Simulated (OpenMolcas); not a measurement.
**Os³⁺ among point charges: CASSCF and CASPT2 levels and susceptibility**

Aim: the splitting of the states of Os³⁺ in the field of 4 point charges, its lowest levels with spin-orbit coupling and its magnetic susceptibility.

Method: state-averaged CASSCF and CASPT2, spin-orbit coupling by RASSI with atomic mean-field integrals. Code: OpenMolcas 26.06.

### Step 1. What is computed

- Species: Os³⁺ (osmium, Z = 76, 73 electrons)
- Basis: ANO-RCC-VDZP [7s6p4d2f1g], 68 functions
- Scalar Hamiltonian: DKH2, point nucleus
- Inactive shells: 1s 2s 2p 3s 3p 3d 4s 4p 4d 4f 5s 5p
- Active space: 5 electrons in 5 orbitals (5d)
- Some configurations of this space: 5d5
- Orbitals: optimised for each spin and parity, averaged over all roots

Outer shells as boxes (Hund's rule):

5d5
```
5d [↑ ][↑ ][↑ ][↑ ][↑ ]
```

The ion sits among 4 point charges of -1.5 e arranged as a tetrahedron (Td), 2.1 Å from the ion.

Each step is its own input file, run in one work folder so that later steps find the files of earlier ones. Labels, J, g values, rates, χT and fits are worked out afterwards by a script from the matrices that RASSI stores.

### Step 2. One- and two-electron integrals

File a.inp:

```
&GATEWAY
Coord
1

Os 0.0 0.0 0.0
Basis=ANO-RCC-VDZP
Group=NoSym
NoMove
AngMom=0.0 0.0 0.0
AMFI
XField
4 Angstrom 0
1.212436 1.212436 1.212436 -1.500000
1.212436 -1.212436 -1.212436 -1.500000
-1.212436 1.212436 -1.212436 -1.500000
-1.212436 -1.212436 1.212436 -1.500000
&SEWARD
```

Launch:

```sh
OMP_NUM_THREADS=1 MOLCAS_MEM=1689 MOLCAS_PROJECT=a pymolcas a.inp > a.log
```

What it wrote:

```text
Basis set label: OS.ANO-RCC...7S6P4D2F1G.

      Electronic valence basis set:
      ------------------
      Associated Effective Charge  76.000000 au
      Associated Actual Charge     76.000000 au
      Nuclear Model: Point charge

      Shell  nPrim  nBasis  Cartesian Spherical Contaminant
         s      24       7        X
         p      21       6        X
         d      15       4                 X
         f      11       2                 X
         g       4       1                 X
                  Relativistic Douglas-Kroll-Hess integrals:
                    - DKH order of Hamiltonian: 2
                    - DKH order of Properties : 0
                  Atomic mean-field integrals
```

### Step 3. CASSCF: sextets, 1 root

File a.inp:

```
&RASSCF
FileOrb=start.orb
Symmetry=1
Spin=6
nActEl=5 0 0
Inactive=34
Ras2=5
CIRoot=1 1 1
SDav=1
CIMx=300
Iter=120 100
PrWF=0.3
OrbListing=Nothing
MaxOrb=0
>>> COPY $Project.JobIph JOB001
```

Launch:

```sh
OMP_NUM_THREADS=1 MOLCAS_MEM=1689 MOLCAS_PROJECT=a pymolcas a.inp > a.log
```

start.orb holds the contracted functions of the basis, ordered by shell, or the orbitals of the step before.

What it wrote, cut to the lines that bear on the results:

```text
[...]
      Number of active orbitals                  5
[...]
      Spin quantum number                      2.5
[...]
      Active orbitals                            5
[...]
      Number of CSFs                             1
      Number of root(s) required                 1
[...]
      Convergence after 11 iterations
[...]
      Natural orbitals and occupation numbers for root  1
      sym 1:   1.000000   1.000000   1.000000   1.000000   1.000000
::    RASSCF root number  1 Total energy: -17240.36873154
```

### Step 4. Reference wave functions, quartets, 24 roots

File a.inp:

```
&RASSCF
FileOrb=start.orb
Symmetry=1
Spin=4
nActEl=5 0 0
Inactive=34
Ras2=5
CIRoot=24 24 1
SDav=24
CIMx=300
Iter=120 100
PrWF=0.3
OrbListing=Nothing
MaxOrb=0
>>> COPY $Project.JobIph JOB002
```

What it wrote, cut to the lines that bear on the results:

```text
[...]
      Number of active orbitals                  5
[...]
      Spin quantum number                      1.5
[...]
      Active orbitals                            5
[...]
      Number of CSFs                            24
      Number of root(s) required                24
[...]
      Convergence after  8 iterations
[...]
      Natural orbitals and occupation numbers for root  1
      sym 1:   1.684160   0.320661   0.912823   0.988102   1.094254
      Natural orbitals and occupation numbers for root  2
      sym 1:   1.094105   0.984400   1.683996   0.322363   0.915137
      Natural orbitals and occupation numbers for root  3
      sym 1:   0.379856   0.849092   1.153268   1.626165   0.991619
::    RASSCF root number  1 Total energy: -17240.26272823
::    RASSCF root number  2 Total energy: -17240.26272823
::    RASSCF root number  3 Total energy: -17240.26272823
[...]
::    RASSCF root number 21 Total energy: -17240.18101623
::    RASSCF root number 22 Total energy: -17240.17899358
::    RASSCF root number 23 Total energy: -17240.17899358
::    RASSCF root number 24 Total energy: -17240.17899358
```

### Step 5. CASSCF: doublets, 75 roots

File a.inp:

```
&RASSCF
FileOrb=start.orb
Symmetry=1
Spin=2
nActEl=5 0 0
Inactive=34
Ras2=5
CIRoot=75 75 1
SDav=75
CIMx=300
Iter=120 100
PrWF=0.3
OrbListing=Nothing
MaxOrb=0
>>> COPY $Project.JobIph JOB003
```

Launch:

```sh
OMP_NUM_THREADS=1 MOLCAS_MEM=1689 MOLCAS_PROJECT=a pymolcas a.inp > a.log
```

What it wrote, cut to the lines that bear on the results:

```text
[...]
      Number of active orbitals                  5
[...]
      Spin quantum number                      0.5
[...]
      Active orbitals                            5
[...]
      Number of CSFs                            75
      Number of root(s) required                75
[...]
      Convergence after  7 iterations
[...]
      Natural orbitals and occupation numbers for root  1
      sym 1:   1.665653   0.327842   0.987358   0.320541   1.698606
      Natural orbitals and occupation numbers for root  2
      sym 1:   1.709489   0.356879   0.340663   0.956899   1.636069
      Natural orbitals and occupation numbers for root  3
      sym 1:   1.638384   0.959880   0.353912   0.338895   1.708929
::    RASSCF root number  1 Total energy: -17240.21703446
::    RASSCF root number  2 Total energy: -17240.21703446
::    RASSCF root number  3 Total energy: -17240.21703446
[...]
::    RASSCF root number 27 Total energy: -17240.17211579
::    RASSCF root number 28 Total energy: -17240.17211579
::    RASSCF root number 29 Total energy: -17240.17070450
::    RASSCF root number 30 Total energy: -17240.17070450
```

### Step 6. RASSI: spin-orbit coupling between the states

File a.inp:

```
&RASSI
NrOfJobIphs=3 1 24 75
1
1 2 3 4 5 6 7 8 9 10 11 12 13 14 15 16 17 18 19 20 21 22 23 24
1 2 3 4 5 6 7 8 9 10 11 12 13 14 15 16 17 18 19 20 21 22 23 24 25 26 27
28 29 30 31 32 33 34 35 36 37 38 39 40 41 42 43 44 45 46 47 48 49 50 51
52 53 54 55 56 57 58 59 60 61 62 63 64 65 66 67 68 69 70 71 72 73 74 75
IphNames
JOB001
JOB002
JOB003
EJob
SpinOrbit
DIPRint=1.0
SOCoupling=1000.0
Subsets=2
Property=9
'ANGMOM' 1 'ANGMOM' 2 'ANGMOM' 3 'MLTPL  1' 1 'MLTPL  1' 2 'MLTPL  1' 3
'AMFI' 1 'AMFI' 2 'AMFI' 3
SOProperty=3
'ANGMOM' 1 'ANGMOM' 2 'ANGMOM' 3
```

Launch:

```sh
OMP_NUM_THREADS=1 MOLCAS_MEM=1689 MOLCAS_PROJECT=a pymolcas a.inp > a.log
```

What it wrote, cut to the lines that bear on the results:

```text
SPIN-FREE ENERGIES:
  (Shifted by EMIN (a.u.) =     -17240.3687315375)
 SF State       Relative EMIN(au)   Rel lowest level(eV)    D:o, cm**(-1)      L_eff
     1             0.0000000000        0.0000000000              0.0000         0.0
     2             0.1060033068        2.8844969243          23265.0367         3.6
     3             0.1060033068        2.8844969243          23265.0367         3.6
     4             0.1060033068        2.8844969243          23265.0367         3.6
     5             0.1111880927        3.0255821360          24402.9657         3.9
     6             0.1111880927        3.0255821360          24402.9657         3.9
     7             0.1111880927        3.0255821360          24402.9657         3.9
     8             0.1122104993        3.0534032367          24627.3580         4.0
     9             0.1129473944        3.0734551755          24789.0878         4.0
    10             0.1129473944        3.0734551755          24789.0878         4.0
[...]
Eigenvalues of complex Hamiltonian:
   -----------------------------------
  (Shifted by EMIN (a.u.) =     -17240.3687315375)
 SO State       Relative EMIN(au)   Rel lowest level(eV)    D:o, cm**(-1)     J-value
     1            -0.0136425427        0.0000000000              0.0000         2.0
     2            -0.0136425427        0.0000000000              0.0000         2.0
     3            -0.0136425427        0.0000000000              0.0000         2.1
     4            -0.0136425427        0.0000000000              0.0000         1.8
     5            -0.0135807695        0.0016809347             13.5577         2.0
     6            -0.0135807695        0.0016809347             13.5577         2.0
     7             0.0716045299        2.3196910194          18709.5698         2.0
     8             0.0716045299        2.3196910194          18709.5698         2.0
     9             0.0716045299        2.3196910192          18709.5698         2.2
    10             0.0716045299        2.3196910192          18709.5698         2.2
    11             0.0807449354        2.5684141254          20715.6570         2.3
[...]
```

These steps took 26 s in all on 1 thread of Arm Neoverse V2, shared host.

States without spin-orbit coupling:

| state | degeneracy | E (cm-1) | free-ion L (%) |
| --- | --- | --- | --- |
| 6A1 | 1 | 0 | S (100) |
| 4T1 | 3 | 23265 | G (80) |
| 4T2 | 3 | 24403 | G (98) |
| 4A1 | 1 | 24627 | G (100) |
| 4E | 2 | 24789 | G (100) |
| 4T2 | 3 | 29831 | D (96) |
| 4T1 | 3 | 30250 | P (81) |
| 4E | 2 | 30433 | D (100) |
| 2T2 | 3 | 33294 | I (72) |
| 2A2 | 1 | 34247 | I (85) |
| 2T1 | 3 | 34376 | I (89) |
| 2T2 | 3 | 34928 | I (92) |
| 2E | 2 | 35224 | I (96) |
| 2A1 | 1 | 35351 | I (100) |
| 2T2 | 3 | 38210 | D (54) |
| 2E | 2 | 39655 | D (80) |
| 2T1 | 3 | 40777 | F (77) |
| 4A2 | 1 | 40779 | F (100) |
| 4T1 | 3 | 41199 | F (99) |
| 4T2 | 3 | 41643 | F (95) |
| 2T2 | 3 | 41804 | F (33) |
| 2A2 | 1 | 41858 | F (85) |
| 2T1 | 3 | 43152 | H (77) |
| 2E | 2 | 43462 | G (56) |

With spin-orbit coupling:

| E (cm-1) | Degeneracy | Label | 2S+1 | g |
| --- | --- | --- | --- | --- |
| 0.0 | 4 | Γ8 | 6 |  |
| 13.6 | 2 | Γ7 | 6 | 3.26 3.26 3.26 |
| 18710 | 4 | Γ8 | 4 |  |
| 20716 | 2 | Γ7 | 4 | 1.52 1.52 1.52 |
| 23063 | 2 | Γ6 | 4 | 0.68 0.68 0.68 |
| 23085 | 4 | Γ8 | 4 |  |
| 23371 | 2 | Γ7 | 4 | 1.23 1.23 1.23 |
| 24173 | 4 | Γ8 | 4 |  |
| 24474 | 2 | Γ6 | 4 | 1.45 1.45 1.45 |
| 24571 | 4 | Γ8 | 4 |  |
| 24632 | 2 | Γ7 | 4 | 0.08 0.08 0.08 |
| 24959 | 4 | Γ8 | 4 |  |
| 24994 | 2 | Γ6 | 4 | 0.59 0.59 0.59 |
| 25939 | 4 | Γ8 | 4 |  |
| 26118 | 2 | Γ7 | 4 | 1.96 1.96 1.96 |
| 26489 | 4 | Γ8 | 4 |  |
| 27206 | 4 | Γ8 | 4 |  |
| 29044 | 2 | Γ6 | 4 | 1.68 1.68 1.68 |
| 29668 | 2 | Γ7 | 4 | 3.83 3.83 3.83 |
| 31165 | 4 | Γ8 | 4 |  |
| 32034 | 2 | Γ6 | 4 | 2.99 2.99 2.99 |
| 33347 | 4 | Γ8 | 4 |  |
| 33680 | 2 | Γ7 | 4 | 2.07 2.07 2.07 |
| 34024 | 4 | Γ8 | 2 |  |

The table of states holds 24 of 43 computed; the rest, higher up, is left out. Principal g values are given for doublets only; a zero marks a field direction without first-order Zeeman splitting.

Powder χT (cm³ K/mol): 2.91 at 2 K, 3.36 at 5 K, 3.79 at 10 K, 4.05 at 20 K, 4.16 at 50 K, 4.17 at 100 K, 4.18 at 150 K, 4.18 at 200 K, 4.18 at 250 K, 4.18 at 300 K.

A ligand-field fit to the states below 45000 cm-1 gives 10Dq = -3061 cm-1, B = 806 cm-1 and C = 3306 cm-1 (C/B = 4.10), with a deviation of 77 cm-1.

[end of part 1 of 2]
